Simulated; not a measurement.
# GaH4+ (triplet): PBE, r2SCAN, PBE0 over a scan of the distance Ga1–H4, cc-pVDZ

How well do these functionals follow the top wave-function level for GaH4+ (triplet) over a scan of the distance Ga1–H4?

Computed with an electronic-structure code, Gaussian basis. Level: cc-pVDZ, all electrons in the functionals.

The runs, in order: PBE, r2SCAN, PBE0, at 1.305 Å; 1.511 Å; 1.643 Å; 1.794 Å; 2.011 Å; 2.307 Å; 2.655 Å; 3.022 Å; 3.679 Å; 4.480 Å; 5.611 Å.

29 further runs of the same task are left out: 10 for a known fault of the program, 12 that didn't finish, 7 set aside as unsound or not needed. Runs told in other sessions of the task aren't counted.

## 1. The system

The geometry derives from a PBE0/def2-TZVP stationary point (not a proven minimum). One bond is set to the value named and the two fragments are kept rigid. No spin-orbit coupling is included. The filled d shell of Ga may be among the frozen orbitals whatever the setting's name suggests.

5 atoms, charge 1, spin multiplicity 3.

Atoms are counted from 1 here; the program's logs count them from 0.

Bond lengths: Ga1–H2 1.643 Å, Ga1–H3 1.643 Å, Ga1–H4 1.643 Å, Ga1–H5 1.643 Å. Angles: H2–Ga1–H3 69.0°, H2–Ga1–H4 132.8°, H2–Ga1–H5 132.8°, H3–Ga1–H4 132.8°, H3–Ga1–H5 132.8°, H4–Ga1–H5 69.0°.

As a file:

```xyz
5

Ga    0.0000    0.0000    0.0000
H     0.6525    0.6641    1.3539
H    -0.6625   -0.6541    1.3539
H    -0.6541    0.6525   -1.3587
H     0.6641   -0.6625   -1.3490
```

No dispersion term is added.

The geometry shown and the zero of energy belong to the point 1.643 Å. The yardstick, FCI, and other wave-function levels (R restricted, U unrestricted, valence and pair active spaces) come from earlier runs.

## 2. PBE, 1.305 Å

Contents of in.yaml:

```yaml
crystal:
  periodic: [false, false, false]
  atoms:
    - {symbol: Ga, position_ang: [-0.001839, 0.001835, -0.003821]}
    - {symbol: H, position_ang: [0.650665, 0.665940, 1.350048]}
    - {symbol: H, position_ang: [-0.664354, -0.652259, 1.350060]}
    - {symbol: H, position_ang: [-0.521335, 0.520068, -1.082979]}
    - {symbol: H, position_ang: [0.662257, -0.660671, -1.352828]}
basis:
  gaussian: {orbitals: cc-pVDZ}
total_charge: 1
magnetization: {spin_polarized: true, initial_magnetization: 2}
hamiltonian: {xc: {name: PBE}}
output: {orbitals: {seedname: orbitals}}
```

The run is started by

```
$ dft run in.yaml --threads 1 --pin off --events-out ev --progress --plain --max-ram 2393MiB
```

The program printed (excerpt; [...] marks lines left out):

```text
Functional definition: PBE
  name "PBE"
  cite "Perdew, Burke & Ernzerhof, Phys. Rev. Lett. 77, 3865 (1996) doi:10.1103/PhysRevLett.77.3865"
  parent pbe
[...]
610 factors; their error is unknown
[...]
mean field -52419.56288936 eV, -1926.3834049279 hartree, gradient 1.4e-5 eV, S^2 2.005667; 0 other end points of the search recorded, 0 dependent functions left out
reference -52419.56293015 eV, -1926.3834064271 hartree; 18, 16 occupied and 29, 31 virtual orbitals, 610 factors
Total energy: -52419.56293015 eV, -1926.3834064271 hartree
```

Run time: 0.63 s. Hardware: 1 thread of INTEL XEON PLATINUM 8581C at 2.30GHz, shared host.

From the report: ⟨S²⟩ of the determinant 2.006 (pure triplet: 2.00).

## 3. PBE, 1.511 Å

Contents of in.yaml:

```yaml
crystal:
  periodic: [false, false, false]
  atoms:
    - {symbol: Ga, position_ang: [-0.000719, 0.000717, -0.001493]}
    - {symbol: H, position_ang: [0.651786, 0.664822, 1.352376]}
    - {symbol: H, position_ang: [-0.663233, -0.653377, 1.352388]}
    - {symbol: H, position_ang: [-0.602219, 0.600755, -1.251001]}
    - {symbol: H, position_ang: [0.663377, -0.661789, -1.350500]}
basis:
  gaussian: {orbitals: cc-pVDZ}
total_charge: 1
magnetization: {spin_polarized: true, initial_magnetization: 2}
hamiltonian: {xc: {name: PBE}}
output: {orbitals: {seedname: orbitals}}
```

Same command.

The program printed (excerpt; [...] marks lines left out):

```text
Functional definition: PBE
  name "PBE"
  cite "Perdew, Burke & Ernzerhof, Phys. Rev. Lett. 77, 3865 (1996) doi:10.1103/PhysRevLett.77.3865"
  parent pbe
[...]
610 factors; their error is unknown
[...]
mean field -52420.38306560 eV, -1926.4135458492 hartree, gradient 1.9e-5 eV, S^2 2.005934; 0 other end points of the search recorded, 0 dependent functions left out
reference -52420.38310640 eV, -1926.4135473485 hartree; 18, 16 occupied and 29, 31 virtual orbitals, 610 factors
Total energy: -52420.38310640 eV, -1926.4135473485 hartree
```

Wall time 0.69 s (1 thread of INTEL XEON PLATINUM 8581C at 2.30GHz, shared host).

From the report: ⟨S²⟩ of the determinant 2.006 (pure triplet: 2.00).

## 4. PBE, 1.643 Å

Contents of in.yaml:

```yaml
crystal:
  periodic: [false, false, false]
  atoms:
    - {symbol: Ga, position_ang: [0.000000, 0.000000, 0.000000]}
    - {symbol: H, position_ang: [0.652504, 0.664105, 1.353869]}
    - {symbol: H, position_ang: [-0.662515, -0.654094, 1.353881]}
    - {symbol: H, position_ang: [-0.654085, 0.652495, -1.358743]}
    - {symbol: H, position_ang: [0.664096, -0.662506, -1.349007]}
basis:
  gaussian: {orbitals: cc-pVDZ}
total_charge: 1
magnetization: {spin_polarized: true, initial_magnetization: 2}
hamiltonian: {xc: {name: PBE}}
output: {orbitals: {seedname: orbitals}}
```

The command is unchanged.

The program printed (excerpt; [...] marks lines left out):

```text
Functional definition: PBE
  name "PBE"
  cite "Perdew, Burke & Ernzerhof, Phys. Rev. Lett. 77, 3865 (1996) doi:10.1103/PhysRevLett.77.3865"
  parent pbe
[...]
610 factors; their error is unknown
[...]
mean field -52420.49576763 eV, -1926.4176875720 hartree, gradient 3.1e-5 eV, S^2 2.006397; 0 other end points of the search recorded, 0 dependent functions left out
reference -52420.49580828 eV, -1926.4176890661 hartree; 18, 16 occupied and 29, 31 virtual orbitals, 610 factors
Total energy: -52420.49580828 eV, -1926.4176890661 hartree
```

Wall time 0.6 s (1 thread of INTEL XEON PLATINUM 8581C at 2.30GHz, shared host).

From the report: ⟨S²⟩ of the determinant 2.006 (pure triplet: 2.00).

## 5. PBE, 1.794 Å

Contents of in.yaml:

```yaml
crystal:
  periodic: [false, false, false]
  atoms:
    - {symbol: Ga, position_ang: [0.000821, -0.000819, 0.001705]}
    - {symbol: H, position_ang: [0.653325, 0.663286, 1.355574]}
    - {symbol: H, position_ang: [-0.661694, -0.654913, 1.355586]}
    - {symbol: H, position_ang: [-0.713337, 0.711603, -1.481828]}
    - {symbol: H, position_ang: [0.664917, -0.663325, -1.347302]}
basis:
  gaussian: {orbitals: cc-pVDZ}
total_charge: 1
magnetization: {spin_polarized: true, initial_magnetization: 2}
hamiltonian: {xc: {name: PBE}}
output: {orbitals: {seedname: orbitals}}
```

Same command.

The program printed (excerpt; [...] marks lines left out):

```text
Functional definition: PBE
  name "PBE"
  cite "Perdew, Burke & Ernzerhof, Phys. Rev. Lett. 77, 3865 (1996) doi:10.1103/PhysRevLett.77.3865"
  parent pbe
[...]
610 factors; their error is unknown
[...]
mean field -52420.44778898 eV, -1926.4159243894 hartree, gradient 3.2e-5 eV, S^2 2.007374; 0 other end points of the search recorded, 0 dependent functions left out
reference -52420.44782966 eV, -1926.4159258841 hartree; 18, 16 occupied and 29, 31 virtual orbitals, 610 factors
Total energy: -52420.44782966 eV, -1926.4159258841 hartree
```

It took 0.66 s on 1 thread of INTEL XEON PLATINUM 8581C at 2.30GHz, shared host.

From the report: ⟨S²⟩ of the determinant 2.007 (pure triplet: 2.00).

From 1.643 Å: +4.6 kJ/mol.

## 6. PBE, 2.011 Å

Contents of in.yaml:

```yaml
crystal:
  periodic: [false, false, false]
  atoms:
    - {symbol: Ga, position_ang: [0.002001, -0.001997, 0.004158]}
    - {symbol: H, position_ang: [0.654506, 0.662109, 1.358027]}
    - {symbol: H, position_ang: [-0.660513, -0.656090, 1.358039]}
    - {symbol: H, position_ang: [-0.798540, 0.796598, -1.658822]}
    - {symbol: H, position_ang: [0.666097, -0.664503, -1.344849]}
basis:
  gaussian: {orbitals: cc-pVDZ}
total_charge: 1
magnetization: {spin_polarized: true, initial_magnetization: 2}
hamiltonian: {xc: {name: PBE}}
output: {orbitals: {seedname: orbitals}}
```

Same command.

The program printed (excerpt; [...] marks lines left out):

```text
Functional definition: PBE
  name "PBE"
  cite "Perdew, Burke & Ernzerhof, Phys. Rev. Lett. 77, 3865 (1996) doi:10.1103/PhysRevLett.77.3865"
  parent pbe
[...]
610 factors; their error is unknown
[...]
mean field -52420.27067061 eV, -1926.4094154094 hartree, gradient 4.4e-5 eV, S^2 2.008822; 0 other end points of the search recorded, 0 dependent functions left out
reference -52420.27071137 eV, -1926.4094169073 hartree; 18, 16 occupied and 29, 31 virtual orbitals, 610 factors
Total energy: -52420.27071137 eV, -1926.4094169073 hartree
```

Wall time 0.72 s (1 thread of INTEL XEON PLATINUM 8581C at 2.30GHz, shared host).

From the report: ⟨S²⟩ of the determinant 2.009 (pure triplet: 2.00).

From 1.643 Å: +21.7 kJ/mol.

## 7. PBE, 2.307 Å

Contents of in.yaml:

```yaml
crystal:
  periodic: [false, false, false]
  atoms:
    - {symbol: Ga, position_ang: [0.003612, -0.003603, 0.007503]}
    - {symbol: H, position_ang: [0.656116, 0.660502, 1.361372]}
    - {symbol: H, position_ang: [-0.658903, -0.657697, 1.361384]}
    - {symbol: H, position_ang: [-0.914762, 0.912538, -1.900251]}
    - {symbol: H, position_ang: [0.667708, -0.666109, -1.341504]}
basis:
  gaussian: {orbitals: cc-pVDZ}
total_charge: 1
magnetization: {spin_polarized: true, initial_magnetization: 2}
hamiltonian: {xc: {name: PBE}}
output: {orbitals: {seedname: orbitals}}
```

Same command.

The program printed (excerpt; [...] marks lines left out):

```text
Functional definition: PBE
  name "PBE"
  cite "Perdew, Burke & Ernzerhof, Phys. Rev. Lett. 77, 3865 (1996) doi:10.1103/PhysRevLett.77.3865"
  parent pbe
[...]
610 factors; their error is unknown
[...]
mean field -52420.07481290 eV, -1926.4022177712 hartree, gradient 5.2e-5 eV, S^2 2.007728; 0 other end points of the search recorded, 0 dependent functions left out
reference -52420.07485353 eV, -1926.4022192643 hartree; 18, 16 occupied and 29, 31 virtual orbitals, 610 factors
Total energy: -52420.07485353 eV, -1926.4022192643 hartree
```

Run time: 0.72 s. Hardware: 1 thread of INTEL XEON PLATINUM 8581C at 2.30GHz, shared host.

From the report: ⟨S²⟩ of the determinant 2.008 (pure triplet: 2.00).

From 1.643 Å: +40.6 kJ/mol.

## 8. PBE, 2.655 Å

Contents of in.yaml:

```yaml
crystal:
  periodic: [false, false, false]
  atoms:
    - {symbol: Ga, position_ang: [0.005505, -0.005492, 0.011436]}
    - {symbol: H, position_ang: [0.658009, 0.658614, 1.365305]}
    - {symbol: H, position_ang: [-0.657010, -0.659585, 1.365317]}
    - {symbol: H, position_ang: [-1.051401, 1.048845, -2.184094]}
    - {symbol: H, position_ang: [0.669601, -0.667998, -1.337571]}
basis:
  gaussian: {orbitals: cc-pVDZ}
total_charge: 1
magnetization: {spin_polarized: true, initial_magnetization: 2}
hamiltonian: {xc: {name: PBE}}
output: {orbitals: {seedname: orbitals}}
```

Same command.

The program printed (excerpt; [...] marks lines left out):

```text
Functional definition: PBE
  name "PBE"
  cite "Perdew, Burke & Ernzerhof, Phys. Rev. Lett. 77, 3865 (1996) doi:10.1103/PhysRevLett.77.3865"
  parent pbe
[...]
610 factors; their error is unknown
[...]
mean field -52419.96406502 eV, -1926.3981478617 hartree, gradient 4.8e-5 eV, S^2 2.006890; 0 other end points of the search recorded, 0 dependent functions left out
reference -52419.96410652 eV, -1926.3981493867 hartree; 18, 16 occupied and 29, 31 virtual orbitals, 610 factors
Total energy: -52419.96410652 eV, -1926.3981493867 hartree
```

It took 0.66 s on 1 thread of INTEL XEON PLATINUM 8581C at 2.30GHz, shared host.

From the report: ⟨S²⟩ of the determinant 2.007 (pure triplet: 2.00).

From 1.643 Å: +51.3 kJ/mol.

## 9. PBE, 3.022 Å

Contents of in.yaml:

```yaml
crystal:
  periodic: [false, false, false]
  atoms:
    - {symbol: Ga, position_ang: [0.007502, -0.007483, 0.015583]}
    - {symbol: H, position_ang: [0.660006, 0.656622, 1.369452]}
    - {symbol: H, position_ang: [-0.655013, -0.661577, 1.369464]}
    - {symbol: H, position_ang: [-1.195500, 1.192593, -2.483434]}
    - {symbol: H, position_ang: [0.671597, -0.669989, -1.333424]}
basis:
  gaussian: {orbitals: cc-pVDZ}
total_charge: 1
magnetization: {spin_polarized: true, initial_magnetization: 2}
hamiltonian: {xc: {name: PBE}}
output: {orbitals: {seedname: orbitals}}
```

The command is unchanged.

The program printed (excerpt; [...] marks lines left out):

```text
Functional definition: PBE
  name "PBE"
  cite "Perdew, Burke & Ernzerhof, Phys. Rev. Lett. 77, 3865 (1996) doi:10.1103/PhysRevLett.77.3865"
  parent pbe
[...]
610 factors; their error is unknown
[...]
mean field -52419.90091535 eV, -1926.3958271539 hartree, gradient 4.2e-5 eV, S^2 2.008325; 0 other end points of the search recorded, 0 dependent functions left out
reference -52419.90095820 eV, -1926.3958287287 hartree; 18, 16 occupied and 29, 31 virtual orbitals, 610 factors
Total energy: -52419.90095820 eV, -1926.3958287287 hartree
```

Wall time 0.81 s (1 thread of INTEL XEON PLATINUM 8581C at 2.30GHz, shared host).

From the report: ⟨S²⟩ of the determinant 2.008 (pure triplet: 2.00).

From 1.643 Å: +57.4 kJ/mol.

## 10. PBE, 3.679 Å

Contents of in.yaml:

```yaml
crystal:
  periodic: [false, false, false]
  atoms:
    - {symbol: Ga, position_ang: [0.011076, -0.011049, 0.023008]}
    - {symbol: H, position_ang: [0.663580, 0.653056, 1.376877]}
    - {symbol: H, position_ang: [-0.651439, -0.665143, 1.376889]}
    - {symbol: H, position_ang: [-1.453465, 1.449931, -3.019310]}
    - {symbol: H, position_ang: [0.675172, -0.673555, -1.325999]}
basis:
  gaussian: {orbitals: cc-pVDZ}
total_charge: 1
magnetization: {spin_polarized: true, initial_magnetization: 2}
hamiltonian: {xc: {name: PBE}}
output: {orbitals: {seedname: orbitals}}
```

Same command.

The program printed (excerpt; [...] marks lines left out):

```text
Functional definition: PBE
  name "PBE"
  cite "Perdew, Burke & Ernzerhof, Phys. Rev. Lett. 77, 3865 (1996) doi:10.1103/PhysRevLett.77.3865"
  parent pbe
[...]
610 factors; their error is unknown
[...]
mean field -52419.83407678 eV, -1926.3933708821 hartree, gradient 4.7e-5 eV, S^2 2.010289; 0 other end points of the search recorded, 0 dependent functions left out
reference -52419.83412254 eV, -1926.3933725637 hartree; 18, 16 occupied and 29, 31 virtual orbitals, 610 factors
Total energy: -52419.83412254 eV, -1926.3933725637 hartree
```

It took 0.78 s on 1 thread of INTEL XEON PLATINUM 8581C at 2.30GHz, shared host.

From the report: ⟨S²⟩ of the determinant 2.010 (pure triplet: 2.00).

From 1.643 Å: +63.8 kJ/mol.

## 11. PBE, 4.480 Å

Contents of in.yaml:

```yaml
crystal:
  periodic: [false, false, false]
  atoms:
    - {symbol: Ga, position_ang: [0.015433, -0.015396, 0.032060]}
    - {symbol: H, position_ang: [0.667938, 0.648709, 1.385929]}
    - {symbol: H, position_ang: [-0.647081, -0.669490, 1.385941]}
    - {symbol: H, position_ang: [-1.767971, 1.763672, -3.672638]}
    - {symbol: H, position_ang: [0.679529, -0.677902, -1.316947]}
basis:
  gaussian: {orbitals: cc-pVDZ}
total_charge: 1
magnetization: {spin_polarized: true, initial_magnetization: 2}
hamiltonian: {xc: {name: PBE}}
output: {orbitals: {seedname: orbitals}}
```

The command is unchanged.

The program printed (excerpt; [...] marks lines left out):

```text
Functional definition: PBE
  name "PBE"
  cite "Perdew, Burke & Ernzerhof, Phys. Rev. Lett. 77, 3865 (1996) doi:10.1103/PhysRevLett.77.3865"
  parent pbe
[...]
610 factors; their error is unknown
[...]
mean field -52419.79244136 eV, -1926.3918408085 hartree, gradient 3.6e-5 eV, S^2 2.010939; 0 other end points of the search recorded, 0 dependent functions left out
reference -52419.79249024 eV, -1926.3918426048 hartree; 18, 16 occupied and 29, 31 virtual orbitals, 610 factors
Total energy: -52419.79249024 eV, -1926.3918426048 hartree
```

Wall time 0.9 s (1 thread of INTEL XEON PLATINUM 8581C at 2.30GHz, shared host).

From the report: ⟨S²⟩ of the determinant 2.011 (pure triplet: 2.00).

From 1.643 Å: +67.9 kJ/mol.

## 12. PBE, 5.611 Å

Contents of in.yaml:

```yaml
crystal:
  periodic: [false, false, false]
  atoms:
    - {symbol: Ga, position_ang: [0.021586, -0.021534, 0.044842]}
    - {symbol: H, position_ang: [0.674090, 0.642571, 1.398711]}
    - {symbol: H, position_ang: [-0.640929, -0.675628, 1.398723]}
    - {symbol: H, position_ang: [-2.212048, 2.206670, -4.595127]}
    - {symbol: H, position_ang: [0.685682, -0.684040, -1.304165]}
basis:
  gaussian: {orbitals: cc-pVDZ}
total_charge: 1
magnetization: {spin_polarized: true, initial_magnetization: 2}
hamiltonian: {xc: {name: PBE}}
output: {orbitals: {seedname: orbitals}}
```

The command is unchanged.

The program printed (excerpt; [...] marks lines left out):

```text
Functional definition: PBE
  name "PBE"
  cite "Perdew, Burke & Ernzerhof, Phys. Rev. Lett. 77, 3865 (1996) doi:10.1103/PhysRevLett.77.3865"
  parent pbe
[...]
610 factors; their error is unknown
[...]
mean field -52419.77547759 eV, -1926.3912174014 hartree, gradient 7.0e-6 eV, S^2 2.010926; 0 other end points of the search recorded, 0 dependent functions left out
reference -52419.77552984 eV, -1926.3912193217 hartree; 18, 16 occupied and 29, 31 virtual orbitals, 610 factors
Total energy: -52419.77552984 eV, -1926.3912193217 hartree
```

It took 0.84 s on 1 thread of INTEL XEON PLATINUM 8581C at 2.30GHz, shared host.

From the report: ⟨S²⟩ of the determinant 2.011 (pure triplet: 2.00).

From 1.643 Å: +69.5 kJ/mol.

## 13. r2SCAN, 1.305 Å

Contents of in.yaml:

```yaml
crystal:
  periodic: [false, false, false]
  atoms:
    - {symbol: Ga, position_ang: [-0.001839, 0.001835, -0.003821]}
    - {symbol: H, position_ang: [0.650665, 0.665940, 1.350048]}
    - {symbol: H, position_ang: [-0.664354, -0.652259, 1.350060]}
    - {symbol: H, position_ang: [-0.521335, 0.520068, -1.082979]}
    - {symbol: H, position_ang: [0.662257, -0.660671, -1.352828]}
basis:
  gaussian: {orbitals: cc-pVDZ}
total_charge: 1
magnetization: {spin_polarized: true, initial_magnetization: 2}
hamiltonian: {xc: {name: r2SCAN}}
```

The command is unchanged.

The program printed (excerpt; [...] marks lines left out):

```text
Functional definition: r2SCAN
  name "r2SCAN"
  cite "Furness, Kaplan, Ning, Perdew & Sun, J. Phys. Chem. Lett. 11, 8208 (2020) doi:10.1021/acs.jpclett.0c02405"
  cite "Furness, Kaplan, Ning, Perdew & Sun, J. Phys. Chem. Lett. 11, 9248 (2020) doi:10.1021/acs.jpclett.0c03077"
  parent r2scan
[...]
610 factors; their error is unknown
[...]
mean field -52427.46744630 eV, -1926.6738920378 hartree, gradient 2.3e-5 eV, S^2 2.012430; 0 other end points of the search recorded, 0 dependent functions left out
reference -52427.46746056 eV, -1926.6738925618 hartree; 18, 16 occupied and 29, 31 virtual orbitals, 610 factors
Total energy: -52427.46746056 eV, -1926.6738925618 hartree
```

Run time: 1.4 s. Hardware: 1 thread of INTEL XEON PLATINUM 8581C at 2.30GHz, shared host.

From the report: ⟨S²⟩ of the determinant 2.012 (pure triplet: 2.00).

## 14. r2SCAN, 1.511 Å

Contents of in.yaml:

```yaml
crystal:
  periodic: [false, false, false]
  atoms:
    - {symbol: Ga, position_ang: [-0.000719, 0.000717, -0.001493]}
    - {symbol: H, position_ang: [0.651786, 0.664822, 1.352376]}
    - {symbol: H, position_ang: [-0.663233, -0.653377, 1.352388]}
    - {symbol: H, position_ang: [-0.602219, 0.600755, -1.251001]}
    - {symbol: H, position_ang: [0.663377, -0.661789, -1.350500]}
basis:
  gaussian: {orbitals: cc-pVDZ}
total_charge: 1
magnetization: {spin_polarized: true, initial_magnetization: 2}
hamiltonian: {xc: {name: r2SCAN}}
output: {forces: true}
```

Launched as before.

The program printed:

```text
Functional definition: r2SCAN
  name "r2SCAN"
  cite "Furness, Kaplan, Ning, Perdew & Sun, J. Phys. Chem. Lett. 11, 8208 (2020) doi:10.1021/acs.jpclett.0c02405"
  cite "Furness, Kaplan, Ning, Perdew & Sun, J. Phys. Chem. Lett. 11, 9248 (2020) doi:10.1021/acs.jpclett.0c03077"
  parent r2scan
  parameter k0 = 0.174
  parameter k1 = 0.065
  parameter a1 = 4.9479
  exchange = r2scan_x(k0 = k0, k1 = k1, a1 = a1)
  correlation = r2scan_c
610 factors; their error is unknown
mean field evaluation 1: about -52427.9711 eV, gradient 6.0e0 eV
mean field evaluation 2: about -52428.2085 eV, gradient 2.4e0 eV
mean field evaluation 4: about -52428.2536 eV, gradient 1.8e-1 eV
mean field evaluation 8: about -52428.2452 eV, gradient 1.6e-2 eV
mean field evaluation 16: about -52428.2452 eV, gradient 1.8e-5 eV
mean field -52428.24522355 eV, -1926.7024748243 hartree, gradient 1.8e-5 eV, S^2 2.013197; 0 other end points of the search recorded, 0 dependent functions left out
the calculation of the forces begins
reference -52428.24523766 eV, -1926.7024753431 hartree; 18, 16 occupied and 29, 31 virtual orbitals, 610 factors
Total energy: -52428.24523766 eV, -1926.7024753431 hartree
Atom 0 at    -0.000719     0.000717    -0.001493 Å, force     0.306720    -0.305966     1.501067 eV/Å
Atom 1 at     0.651786     0.664822     1.352376 Å, force     0.080676    -0.025827    -0.049995 eV/Å
Atom 2 at    -0.663233    -0.653377     1.352388 Å, force     0.026021    -0.080614    -0.049995 eV/Å
Atom 3 at    -0.602219     0.600755    -1.251001 Å, force    -0.613196     0.611706    -1.241386 eV/Å
Atom 4 at     0.663377    -0.661789    -1.350500 Å, force     0.199779    -0.199299    -0.159690 eV/Å
Dipole moment:     0.033284    -0.033204    -0.001601 e Å
```

It took 1.8 s on 1 thread of INTEL XEON PLATINUM 8581C at 2.30GHz, shared host.

From the report: ⟨S²⟩ of the determinant 2.013 (pure triplet: 2.00).

## 15. r2SCAN, 1.643 Å

Contents of in.yaml:

```yaml
crystal:
  periodic: [false, false, false]
  atoms:
    - {symbol: Ga, position_ang: [0.000000, 0.000000, 0.000000]}
    - {symbol: H, position_ang: [0.652504, 0.664105, 1.353869]}
    - {symbol: H, position_ang: [-0.662515, -0.654094, 1.353881]}
    - {symbol: H, position_ang: [-0.654085, 0.652495, -1.358743]}
    - {symbol: H, position_ang: [0.664096, -0.662506, -1.349007]}
basis:
  gaussian: {orbitals: cc-pVDZ}
total_charge: 1
magnetization: {spin_polarized: true, initial_magnetization: 2}
hamiltonian: {xc: {name: r2SCAN}}
```

Same command.

The program printed (excerpt; [...] marks lines left out):

```text
Functional definition: r2SCAN
  name "r2SCAN"
  cite "Furness, Kaplan, Ning, Perdew & Sun, J. Phys. Chem. Lett. 11, 8208 (2020) doi:10.1021/acs.jpclett.0c02405"
  cite "Furness, Kaplan, Ning, Perdew & Sun, J. Phys. Chem. Lett. 11, 9248 (2020) doi:10.1021/acs.jpclett.0c03077"
  parent r2scan
[...]
610 factors; their error is unknown
[...]
mean field -52428.33381337 eV, -1926.7057304403 hartree, gradient 1.5e-5 eV, S^2 2.014317; 0 other end points of the search recorded, 0 dependent functions left out
reference -52428.33382741 eV, -1926.7057309563 hartree; 18, 16 occupied and 29, 31 virtual orbitals, 610 factors
Total energy: -52428.33382741 eV, -1926.7057309563 hartree
```

Run time: 1.3 s. Hardware: 1 thread of INTEL XEON PLATINUM 8581C at 2.30GHz, shared host.

From the report: ⟨S²⟩ of the determinant 2.014 (pure triplet: 2.00).

(Part 1 of 3 ends here.)

Hardware used for the timed runs behind this: one thread of Intel Xeon Platinum 8581C. The machines were shared with other jobs. The program was a development build.
